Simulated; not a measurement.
# GeB2C3: what a guessed cell relaxes into, part 2 of 2

Aim: relax a trial structure of GeB2C3 and see where it ends.

DFT PBE, scalar-relativistic, plane waves, PAW.

## (4) Full relaxation

The end of the coarse run is made exact in the group found at a tolerance of 0.06 Å and reduced to its primitive cell.

Input file input.yaml:

```yaml
crystal:
  lattice:
    - [4.6418191551, 0.0, 0.0]
    - [-2.3209095775, 4.0199333081, 0.0]
    - [0.0, 0.0, 2.6549375606]
  atoms:
    - { symbol: Ge, position: [0.0, 0.0, 0.5] }
    - { symbol: B, position: [0.3333333333, 0.6666666667, 0.5] }
    - { symbol: B, position: [0.6666666667, 0.3333333333, 0.5] }
    - { symbol: C, position: [0.0, 0.5, 0.0] }
    - { symbol: C, position: [0.5, 0.0, 0.0] }
    - { symbol: C, position: [0.5, 0.5, 0.0] }
basis:
  ecutwfc: 420
kpoints:
  mp_grid: { grid: [12, 12, 14] }
hamiltonian:
  xc: pbe
scf:
  occupations: { method: gaussian, width: 0.1 }
output:
  forces: true
  stress: true
  eigenvalues: true
  write_density: true
  write_potential: true
  elf: true
  volumetric_format: npy
relax:
  adjacent_minimum: "off"
  f_tol: 0.01
  max_steps: 80
  cell: { stress_tol: 0.05 }
```

Command:

```
$ dft run input.yaml --threads 1 --pin off --max-ram 2560MiB --backend cpu --events-out ev --progress --plain --runs-dir out
```

Output:

```text
Warning: RAYON_NUM_THREADS=1 ignored (pool sized by the plan → 1); use --threads N
Engine: dft, aarch64-unknown-linux-gnu
Pseudopotentials: kind: paw
Pseudopotential: Ge, paw, valence charge 14, recommended cutoff 420 eV (normal), Ge.paw
Pseudopotential: B, paw, valence charge 3, recommended cutoff 420 eV (normal), B.paw
Pseudopotential: C, paw, valence charge 4, recommended cutoff 420 eV (normal), C.paw
Functional definition: PBE
  parameter kappa = 0.804
  parameter beta = 0.06672455060314922
  exchange = pbe_x(kappa = kappa, mu = beta*pi^2/3)
  correlation = pbe_c(beta = beta)
Crystal: 6 atoms, lattice volume = 49.541 Å³
Basis set: ecut = 420 eV, 939 PW (Γ), exchange–correlation on 64×64×36 points (8 copies of the dense FFT grid, shifted against one another)
Bands: 22, of which v1, the nominal top of the filled ones, is band 16 counted from 1 (15 counted from 0)
Symmetry: 24 space group operations
Space group: P6/mmm (ITA 191), of the structure as read, at distance tolerance 3.7e-5 Å
k-points: 152 of 2016
Non-local potential: Ge, projectors of the file, l = 0: 2, l = 1: 2, l = 2: 3, l = 3: 1
Non-local potential: B, projectors of the file, l = 0: 2, l = 1: 2, l = 2: 1
Non-local potential: C, projectors of the file, l = 0: 2, l = 1: 2, l = 2: 1
PAW form: soft (Blöchl's): semilocal exchange-correlation on the pseudo side does not see the compensation charge
PAW one-centre angular grid: Ge, 590 points (default); XC on 64 Gauss nodes
PAW one-centre angular grid: B, 110 points (default); XC on 64 Gauss nodes
PAW one-centre angular grid: C, 110 points (default); XC on 64 Gauss nodes
Initial density: superposition of atomic densities (neutral atoms: chi_scale 0, normalization atom), corrected by the library's trained network
Initial wavefunctions: pseudopotential atomic-orbital guess
Functional: x = pbe(κ = 0.804, μ = 0.2195149727645171), c = pbe(β = 0.06672455060314922)
SCF iter   1: F=—  HF=-5346.463215 eV  |F-HF|=—  |Δ(HF+E_count)|=         —  Δρ=8.46e-3  dr2=7.22e-2  ethr=1.77e-3  ⟨swp⟩=5.2  Hψ=14784  notcnv=0
preconditioner: auto → none  [metal: Δε(μ)=0.006 eV  Ē_g=15.579 eV  σ=0.100 eV  W_gap=0.03  n_scr=8 (ndim 8)  ℏωp=29.8 eV  f_vac=0.000  D(μ)=2.69/eV (n_scr^D=32)  sad-step TF]
SCF iter   2: F=—  HF=-5346.456343 eV  |F-HF|=—  |Δ(HF+E_count)|=   6.87e-3  Δρ=6.03e-3  dr2=4.29e-2  ethr=2.25e-4  ⟨swp⟩=1.0  Hψ=4560  notcnv=0  defer=1
SCF iter   3: F=—  HF=-5346.446072 eV  |F-HF|=—  |Δ(HF+E_count)|=   1.03e-2  Δρ=2.08e-3  dr2=3.55e-3  ethr=1.34e-4  ⟨swp⟩=2.2  Hψ=4006  notcnv=0  defer=3
SCF iter   4: F=—  HF=-5346.445090 eV  |F-HF|=—  |Δ(HF+E_count)|=   9.82e-4  Δρ=4.05e-4  dr2=4.26e-5  ethr=1.11e-5  ⟨swp⟩=2.0  Hψ=5571  notcnv=0  defer=4
SCF iter   5: F=—  HF=-5346.445105 eV  |F-HF|=—  |Δ(HF+E_count)|=   1.46e-5  Δρ=1.11e-4  dr2=2.26e-6  ethr=1.33e-7  ⟨swp⟩=2.2  Hψ=5429  notcnv=0  defer=32
SCF iter   6: F=—  HF=-5346.445107 eV  |F-HF|=—  |Δ(HF+E_count)|=   2.60e-6  Δρ=2.10e-5  dr2=1.68e-7  ethr=7.06e-9  ⟨swp⟩=2.0  Hψ=4715  notcnv=0  defer=33
SCF iter   7: F=-5346.445107 eV  HF=-5346.445107 eV  |F-HF|=3.29e-8  |Δ(HF+E_count)|=  2.30e-10  Δρ=5.23e-6  dr2=1.16e-8  ethr=3.13e-10  ⟨swp⟩=10.4  Hψ=21708  notcnv=0
SCF 1 converged in 7 iterations: F = -5346.445107 eV  dr2 = 1.16e-8
relax step   1: F+E_penalty+E_count = -5346.44510710 eV  Δ(F+E_penalty+E_count) = +0.000e0 eV  max|allowed force component| = 2.968e-17 eV/Å  Δτ_max = 0.0000 Å  P = -0.072 GPa  Ω = 49.541 Å³  (7 SCF iters, dr2 threshold 1.00e-7 eV, accepted)
Crystal: 6 atoms, lattice volume = 49.917 Å³
Basis set: ecut = 420 eV, 975 PW (Γ), exchange–correlation on 64×64×36 points (8 copies of the dense FFT grid, shifted against one another)
Initial density: handed on by an earlier stage of this run
Initial wavefunctions: those handed on with the density
iter 1 solved again at ethr=3.47e-5 eV; its pass at ethr=3.10e-3 eV (dr2=1.11e-2 eV) is discarded
SCF iter   1: F=—  HF=-5346.502583 eV  |F-HF|=—  |Δ(HF+E_count)|=         —  Δρ=5.64e-3  dr2=1.11e-2  ethr=3.47e-5  ⟨swp⟩=1.0  Hψ=20089  notcnv=0
preconditioner: auto → none  [metal: Δε(μ)=0.015 eV  Ē_g=15.508 eV  σ=0.100 eV  W_gap=0.08  n_scr=8 (ndim 8)  ℏωp=29.7 eV  f_vac=0.000  D(μ)=2.45/eV (n_scr^D=26)]
SCF iter   2: F=—  HF=-5346.499934 eV  |F-HF|=—  |Δ(HF+E_count)|=   2.65e-3  Δρ=2.21e-3  dr2=1.19e-3  ethr=3.46e-5  ⟨swp⟩=1.5  Hψ=4063  notcnv=0
SCF iter   3: F=—  HF=-5346.499751 eV  |F-HF|=—  |Δ(HF+E_count)|=   1.83e-4  Δρ=3.61e-4  dr2=2.50e-5  ethr=3.72e-6  ⟨swp⟩=2.4  Hψ=4940  notcnv=0
SCF iter   4: F=—  HF=-5346.499747 eV  |F-HF|=—  |Δ(HF+E_count)|=   3.81e-6  Δρ=8.34e-5  dr2=2.45e-6  ethr=7.83e-8  ⟨swp⟩=2.0  Hψ=5618  notcnv=0
iter 5 did not close the SCF: its close was put off for the readings that it lacked (scf_convergence_deferred on its scf_iter line)
SCF iter   5: F=-5346.499746 eV  HF=-5346.499746 eV  |F-HF|=1.59e-8  |Δ(HF+E_count)|=   6.21e-7  Δρ=8.33e-6  dr2=1.37e-8  ethr=7.65e-9  ⟨swp⟩=2.0  Hψ=5675  notcnv=0
SCF iter   6: F=-5346.499746 eV  HF=-5346.499746 eV  |F-HF|=1.04e-9  |Δ(HF+E_count)|=   4.45e-9  Δρ=2.96e-6  dr2=1.43e-9  ethr=4.28e-11  ⟨swp⟩=4.9  Hψ=17436  notcnv=0
SCF 2 converged in 6 iterations: F = -5346.499746 eV  dr2 = 1.43e-9
relax step   2: F+E_penalty+E_count = -5346.49974646 eV  Δ(F+E_penalty+E_count) = -5.464e-2 eV  max|allowed force component| = 2.621e-17 eV/Å  Δτ_max = 0.0000 Å  P = -0.198 GPa  Ω = 49.917 Å³  energy of the carried Pulay correction = -1.226e-3 eV  (6 SCF iters, dr2 threshold 6.00e-7 eV, accepted)
Crystal: 6 atoms, lattice volume = 50.230 Å³
Basis set: ecut = 420 eV, 981 PW (Γ), exchange–correlation on 64×64×36 points (8 copies of the dense FFT grid, shifted against one another)
iter 1 solved again at ethr=4.85e-5 eV; its pass at ethr=3.10e-3 eV (dr2=1.55e-2 eV) is discarded
SCF iter   1: F=—  HF=-5346.534326 eV  |F-HF|=—  |Δ(HF+E_count)|=         —  Δρ=7.47e-3  dr2=1.56e-2  ethr=4.85e-5  ⟨swp⟩=1.1  Hψ=19164  notcnv=0
preconditioner: auto → none  [metal: Δε(μ)=0.012 eV  Ē_g=15.503 eV  σ=0.100 eV  W_gap=0.07  n_scr=8 (ndim 8)  ℏωp=29.6 eV  f_vac=0.000  D(μ)=2.47/eV (n_scr^D=26)]
SCF iter   2: F=—  HF=-5346.531148 eV  |F-HF|=—  |Δ(HF+E_count)|=   3.18e-3  Δρ=3.29e-3  dr2=2.19e-3  ethr=4.85e-5  ⟨swp⟩=1.6  Hψ=4121  notcnv=0
SCF iter   3: F=—  HF=-5346.530992 eV  |F-HF|=—  |Δ(HF+E_count)|=   1.56e-4  Δρ=6.14e-4  dr2=1.09e-4  ethr=6.85e-6  ⟨swp⟩=2.3  Hψ=5187  notcnv=0
SCF iter   4: F=—  HF=-5346.530941 eV  |F-HF|=—  |Δ(HF+E_count)|=   5.06e-5  Δρ=1.53e-4  dr2=5.14e-6  ethr=3.40e-7  ⟨swp⟩=2.0  Hψ=5713  notcnv=0
iter 5 did not close the SCF: its close was put off for the readings that it lacked (scf_convergence_deferred on its scf_iter line)
SCF iter   5: F=-5346.530941 eV  HF=-5346.530941 eV  |F-HF|=2.90e-7  |Δ(HF+E_count)|=   4.59e-8  Δρ=2.66e-5  dr2=1.93e-7  ethr=1.61e-8  ⟨swp⟩=2.4  Hψ=5285  notcnv=0
SCF iter   6: F=-5346.530941 eV  HF=-5346.530941 eV  |F-HF|=1.09e-9  |Δ(HF+E_count)|=   1.11e-7  Δρ=4.22e-6  dr2=3.52e-9  ethr=6.04e-10  ⟨swp⟩=5.7  Hψ=19677  notcnv=0
SCF 3 converged in 6 iterations: F = -5346.530941 eV  dr2 = 3.52e-9
relax step   3: F+E_penalty+E_count = -5346.53094127 eV  Δ(F+E_penalty+E_count) = -3.119e-2 eV  max|allowed force component| = 5.397e-17 eV/Å  Δτ_max = 0.0000 Å  P = +0.747 GPa  Ω = 50.230 Å³  energy of the carried Pulay correction = -2.510e-3 eV  (6 SCF iters, dr2 threshold 6.00e-7 eV, accepted)
[... 13 lines left out ...]
relax step   4: F+E_penalty+E_count = -5346.53098158 eV  Δ(F+E_penalty+E_count) = -4.032e-5 eV  max|allowed force component| = 8.712e-17 eV/Å  Δτ_max = 0.0000 Å  P = -0.244 GPa  Ω = 50.468 Å³  energy of the carried Pulay correction = -3.032e-3 eV  (6 SCF iters, dr2 threshold 6.00e-7 eV, accepted)
[... 13 lines left out ...]
relax step   5: F+E_penalty+E_count = -5346.53120883 eV  Δ(F+E_penalty+E_count) = -2.272e-4 eV  max|allowed force component| = 8.250e-17 eV/Å  Δτ_max = 0.0000 Å  P = -0.012 GPa  Ω = 50.397 Å³  energy of the carried Pulay correction = -2.862e-3 eV  (6 SCF iters, dr2 threshold 1.51e-7 eV, accepted)
[... 11 lines left out ...]
relax step   6: F+E_penalty+E_count = -5346.53759617 eV  Δ(F+E_penalty+E_count) = -6.387e-3 eV  max|allowed force component| = 7.324e-17 eV/Å  Δτ_max = 0.0000 Å  P = +0.123 GPa  Ω = 50.397 Å³  stress off target by 2.40e-1 GPa  SCF on the basis re-selected at this cell (its energy is not comparable with the rows above)  (6 SCF iters)
[... 13 lines left out ...]
relax step   7: F+E_penalty+E_count = -5346.53761217 eV  Δ(F+E_penalty+E_count) = -1.600e-5 eV  max|allowed force component| = 7.247e-17 eV/Å  Δτ_max = 0.0000 Å  P = +0.015 GPa  Ω = 50.465 Å³  energy of the carried Pulay correction = -1.695e-4 eV  (6 SCF iters, dr2 threshold 1.43e-7 eV, accepted)
[... 12 lines left out ...]
relax step   8: F+E_penalty+E_count = -5346.53756437 eV  Δ(F+E_penalty+E_count) = +4.780e-5 eV  max|allowed force component| = 1.018e-16 eV/Å  Δτ_max = 0.0000 Å  P = -0.005 GPa  Ω = 50.488 Å³  energy of the carried Pulay correction = -2.312e-4 eV  (6 SCF iters, accepted)
iter 1 solved again at ethr=1.30e-8 eV; its pass at ethr=3.10e-3 eV (dr2=4.16e-6 eV) is discarded
SCF iter   1: F=—  HF=-5346.537646 eV  |F-HF|=—  |Δ(HF+E_count)|=         —  Δρ=2.94e-4  dr2=9.10e-7  ethr=1.30e-8  ⟨swp⟩=3.4  Hψ=22931  notcnv=0
preconditioner: auto → none  [metal: Δε(μ)=0.014 eV  Ē_g=15.465 eV  σ=0.100 eV  W_gap=0.08  n_scr=8 (ndim 8)  ℏωp=29.6 eV  f_vac=0.000  D(μ)=2.53/eV (n_scr^D=26)]
SCF iter   2: F=—  HF=-5346.537777 eV  |F-HF|=—  |Δ(HF+E_count)|=   1.31e-4  Δρ=1.47e-4  dr2=2.26e-7  ethr=2.84e-9  ⟨swp⟩=1.0  Hψ=3351  notcnv=0
SCF iter   3: F=—  HF=-5346.537810 eV  |F-HF|=—  |Δ(HF+E_count)|=   3.31e-5  Δρ=1.68e-6  dr2=9.61e-10  ethr=7.07e-10  ⟨swp⟩=1.0  Hψ=3375  notcnv=0
iter 4 did not close the SCF: its close was put off for the readings that it lacked (scf_convergence_deferred on its scf_iter line)
SCF iter   4: F=-5346.537810 eV  HF=-5346.537810 eV  |F-HF|=1.00e-11  |Δ(HF+E_count)|=  6.40e-10  Δρ=2.98e-7  dr2=2.83e-11  ethr=3.00e-12  ⟨swp⟩=2.0  Hψ=5794  notcnv=0
iter 5 did not close the SCF: its close was put off for the readings that it lacked (scf_convergence_deferred on its scf_iter line)
SCF iter   5: F=-5346.537810 eV  HF=-5346.537810 eV  |F-HF|=1.82e-12  |Δ(HF+E_count)|=  3.64e-12  Δρ=8.62e-8  dr2=8.64e-13  ethr=1.00e-12  ⟨swp⟩=1.0  Hψ=3344  notcnv=0
iter 6 did not close the SCF: its close was put off for the readings that it lacked (scf_convergence_deferred on its scf_iter line)
SCF iter   6: F=-5346.537810 eV  HF=-5346.537810 eV  |F-HF|=0.00e0  |Δ(HF+E_count)|=  1.82e-12  Δρ=1.41e-8  dr2=3.77e-14  ethr=1.00e-12  ⟨swp⟩=1.0  Hψ=3344  notcnv=0
iter 7 did not close the SCF: its close was put off for the readings that it lacked (scf_convergence_deferred on its scf_iter line)
SCF iter   7: F=-5346.537810 eV  HF=-5346.537810 eV  |F-HF|=0.00e0  |Δ(HF+E_count)|=  1.82e-12  Δρ=6.51e-9  dr2=2.35e-14  ethr=1.00e-12  ⟨swp⟩=1.0  Hψ=3344  notcnv=0
SCF iter   8: F=-5346.537810 eV  HF=-5346.537810 eV  |F-HF|=0.00e0  |Δ(HF+E_count)|=    0.00e0  Δρ=1.13e-9  dr2=3.11e-16  ethr=1.00e-12  ⟨swp⟩=2.1  Hψ=9752  notcnv=0
SCF 9 converged in 8 iterations: F = -5346.537810 eV  dr2 = 3.11e-16
relax step   9: F+E_penalty+E_count = -5346.53780993 eV  Δ(F+E_penalty+E_count) = -2.456e-4 eV  max|allowed force component| = 1.156e-16 eV/Å  Δτ_max = 0.0000 Å  P = -0.007 GPa  Ω = 50.488 Å³  stress off target by 1.43e-2 GPa  SCF on the basis re-selected at this cell (its energy is not comparable with the rows above)  (8 SCF iters)
basis re-selected at this cell: Δ(F+E_penalty+E_count) = -2.456e-4 eV, ΔP = -0.001 GPa vs the last step (what re-selecting the basis moved, of the pressure what is left beyond the Pulay correction that the steps carried, after the strain that the cell walked since its last selection, with what the two solves' SCF thresholds leave and, on support functions, any second-order correction that the steps lacked; it is no measure of the basis error at this ecutwfc). This SCF's stress stands 1.43e-2 GPa from its target on what of the cell is left free (relax.cell.stress_tol is 5.00e-2 GPa) and its largest allowed force component is 1.16e-16 eV/Å (relax.f_tol is 1.00e-2 eV/Å): within both
SCF converged after 8 iterations
Free energy (F): -5346.537810 eV
Harris-Foulkes:  -5346.537810 eV  (|F-HF|=0.00e0)
Internal energy: -5346.525175 eV  (E = F + TS)
E sigma→0 (E₀):  -5346.531492 eV
Entropy (-TS):   -0.012635 eV (-2.106 meV/atom)
Fermi energy:    11.792391 eV
--- Per-component energies (eV) ---
  E_band       = -22.744670
  E_kinetic    = 450.723460
  E_local      = -2408.437006  (includes V_loc(G=0)·N_el)
  E_nonlocal   = 521.712576
  E_hartree    = 1025.726663
  E_xc         = -280.290133
  E_vxc        = -314.706551  (∫ρ·V_xc dr)
  E_paw        = -2465.307420  (= ΣΔE_a)
  E_vpaw       = -323.490847  (= ΣTr[D̂ρ^β])
  E_aug_tail   = 0.000373  (compensation charges beyond the density's cutoff)
  E_ewald      = -2190.653688
  E_smearing   = -0.012635  (= −TS)
  E_closure    = -0.000000  (closes the sum)
  Σ components = -5346.537810   (vs F -5346.537810, Δ=0.00e0)
--- Forces (eV/Å), atoms counted from 1 ---
  atom   1  Ge    -0.00000000     0.00000000     0.00000000
  atom   2  B      0.00000000    -0.00000000    -0.00000000
  atom   3  B     -0.00000000     0.00000000     0.00000000
  atom   4  C      0.00000000    -0.00000000    -0.00000000
  atom   5  C     -0.00000000     0.00000000    -0.00000000
  atom   6  C     -0.00000000     0.00000000     0.00000000
  max |Σ_I F_I| component: 4.87e-30 eV/Å
--- Stress (GPa, compression-positive) ---
       -0.014330       0.000000       0.000000
        0.000000      -0.014330       0.000000
        0.000000      -0.000000       0.008974
  P = ⅓ Tr σ = -0.0066 GPa (-0.066 kbar)
--- Band table (eV; the first three rows and the last of 152) ---
  k-point 0: bands = ["-13.3789", "-13.2425", "-13.2425", "-13.1037", "-13.1037", "-5.6621", "0.2793", "0.2793", "0.7860", "3.0873", "4.1005", "4.1005", "9.9575", "12.1382", "12.1382", "13.9264", "14.4669", "14.4669", "16.9960", "18.2197", "18.4682", "18.4682"]
  k-point 1: bands = ["-13.3605", "-13.2414", "-13.2414", "-13.1112", "-13.1112", "-5.5642", "0.3739", "0.3739", "0.8606", "3.1884", "4.2150", "4.2150", "9.3596", "12.2353", "12.2353", "13.8997", "13.8997", "13.9784", "16.3156", "18.3295", "18.3295", "18.5240"]
  k-point 2: bands = ["-13.3088", "-13.2384", "-13.2384", "-13.1322", "-13.1322", "-5.2717", "0.6570", "0.6570", "1.0798", "3.4860", "4.5568", "4.5568", "7.9519", "12.5226", "12.5226", "12.5756", "12.5756", "14.1267", "14.8616", "17.7808", "17.7808", "18.5278"]
  k-point 151: bands = ["-13.2535", "-13.2535", "-13.2201", "-13.2201", "-13.0053", "-0.2749", "-0.2749", "2.3981", "2.3981", "3.1268", "3.7639", "7.8975", "8.3626", "8.4331", "8.4331", "12.0649", "12.0649", "12.9796", "12.9796", "13.4762", "14.0935", "15.3891"]
--- Relaxed structure (7 steps of the walk, 7 accepted, 2 SCFs on fresh bases) ---
  F+E_penalty+E_count = -5346.53780993 eV   max|allowed force component| = 1.156e-16 eV/Å   (the final SCF, on the basis selected at the relaxed cell)
  cell:  # Å, volume = 50.4883 Å³
    - [4.809443596556415, -2.99098492441988e-11, 7.302353137449812e-33]
    - [-2.404721798252305, 4.165100332701208, -3.791710420339703e-33]
    - [3.3413264890429995e-33, -9.281462469563886e-35, 2.5204038339639636]
  atoms:
    - { symbol: Ge, position: [1.0584037463121585e-35, 2.079405377851333e-36, 0.5] }
    - { symbol: B, position: [0.3333333333333333, 0.6666666666666666, 0.5] }
    - { symbol: B, position: [0.6666666666666669, 0.3333333333333333, 0.5] }
    - { symbol: C, position: [5.767395040966331e-67, 0.49999999999999994, -9.147573219926731e-35] }
    - { symbol: C, position: [0.49999999999999994, -4.0389678347315804e-28, 2.6734700719770326e-35] }
    - { symbol: C, position: [0.5, 0.49999999999999994, -6.666948773633507e-36] }
```

It took 2.7 min on 1 thread of Arm Neoverse N1, shared host; peak memory 0.44 GiB.

Relaxation path:

```csv
step,energy from step 1 (eV/cell),largest force component (eV/Å),pressure (GPa),volume (Å³)
1,0.0000,0.0000,-0.07,49.54
2,-0.0546,0.0000,-0.20,49.92
3,-0.0858,0.0000,0.75,50.23
4,-0.0859,0.0000,-0.24,50.47
5,-0.0861,0.0000,-0.01,50.40
6,-0.0925,0.0000,0.12,50.40
7,-0.0925,0.0000,0.02,50.46
8,-0.0925,0.0000,-0.01,50.49
9,-0.0927,0.0000,-0.01,50.49
```

Step 1 is the start. Steps 6, 9 each repeat the geometry before them on a plane-wave basis chosen anew, so the energy can jump there without any move.

|  | before | after | change |
| --- | --- | --- | --- |
| a (Å) | 4.642 | 4.809 | +3.6 % |
| b (Å) | 4.642 | 4.809 | +3.6 % |
| c (Å) | 2.655 | 2.520 | -5.1 % |
| volume (Å³/atom) | 8.26 | 8.41 | +1.9 % |
| shortest distance (Å) | 1.886 | 1.875 | -0.6 % |
| space group (0.01 Å) | P6/mmm | P6/mmm | same |

The run keeps the 24 symmetry operations of the start, so it could not have lowered the symmetry.

Density in a lattice plane of the grid's cell (edges 4.81 and 4.81 Å, at 0.500 of the third edge), which holds Ge and B.

Ten even steps from '0' (0.17 e/Å³) to '9' (50.50 e/Å³):
```
520000000000000000000025
100000000000000000000011
000000000000000000000000
000000000000000000000000
000000000000000000000000
000000000000000000000000
000000000000000000000000
000000000000000000000000
000000000000000000000000
000000000000000000000000
000000000000000000000000
000000000000000000000000
000000000000000000000000
000000000000000000000000
000000000000000000000000
000000000000000000000000
000000000000000000000000
111000000000000000000000
552000000000000000000002
961000000000000000000016
```
Columns run along the first of these edges and rows up along the second, over one cell in 24 and 20 even steps from the bottom left corner. Atoms in the plane (fractional): Ge at (0.00, 0.00), B at (0.33, 0.67), B at (0.67, 0.33).

ELF in the same plane.

Ten even steps from ' ' (0.01) to '@' (0.55):
```
  ..--****==--::::--======----::::--++****--    
::==****++--::--==++******++--::::==++****--::..
******==----==++##@@@@@@%%**==----==++****++++++
**++==----==**%%@@@@@@@@%%##==------++****####**
==--::--==**##**==--==**####==--::--==++++++++++
::::::==##%%++::    ::**%%**==::::::------------
::::==**@@%%--    ..++%%%%++--::::::::::::::::::
::--++%%@@##--..::**@@@@**==--::------==------::
--==++%%@@%%++++##@@%%**==----==++********++==--
--==++##%%%%##%%%%##++==--==++##%%%%##%%%%##++==
----==++********++==----==**%%@@##++++%%@@%%++==
::::------==------::--==**@@@@**::..--##@@%%++--
::::::::::::::::::::--++%%%%++..    --%%@@**==::
::------------::::::==**%%**::    ::++%%##==::::
==++++++++++==--::--==####**==--==**##**==--::--
****####****++------==##%%@@@@@@@@%%**==----==++
**++++++****++==----==**%%@@@@@@##++==----==****
::..::--****++==::::--++******++==--::--++****==
      --****++--::::----======--::::--==****--..
--  ..==****==::::::::------::::::::==****==..  
```
Columns run along the first of these edges and rows up along the second, over one cell in 24 and 20 even steps from the bottom left corner. Atoms in the plane (fractional): Ge at (0.00, 0.00), B at (0.33, 0.67), B at (0.67, 0.33).

Both are smooth fields of the valence electrons: close to the nuclei they are not physical.

Outside the cores ELF peaks at 0.85 on the C–B line, 0.8 Å from C; 0.59 on the Ge–Ge line, 1.3 Å from Ge.

## (5) What came out

What follows sums up all 2 parts. Changes of volume or cell count from the first structure of part 1.

| quantity | value |
| --- | --- |
| symmetry at the end (tolerance 0.05 Å) | space group P6/mmm (No. 191) |
| conventional cell | a = 4.809 Å, b = 4.809 Å, c = 2.520 Å, α = 90.00°, β = 90.00°, γ = 120.00° |
| volume | 8.41 Å³/atom |
| energy over the elements | +2.19 eV/atom |
| gap on the mesh | none (metal) |

**Reading.** The space group P6/mmm (No. 191) is kept, and the volume per atom shrinks by 28.8 % from the first guess. With a positive formation energy it can't be a ground state. No finished test with a distortion of lower symmetry is shown, so the end may be a saddle point.
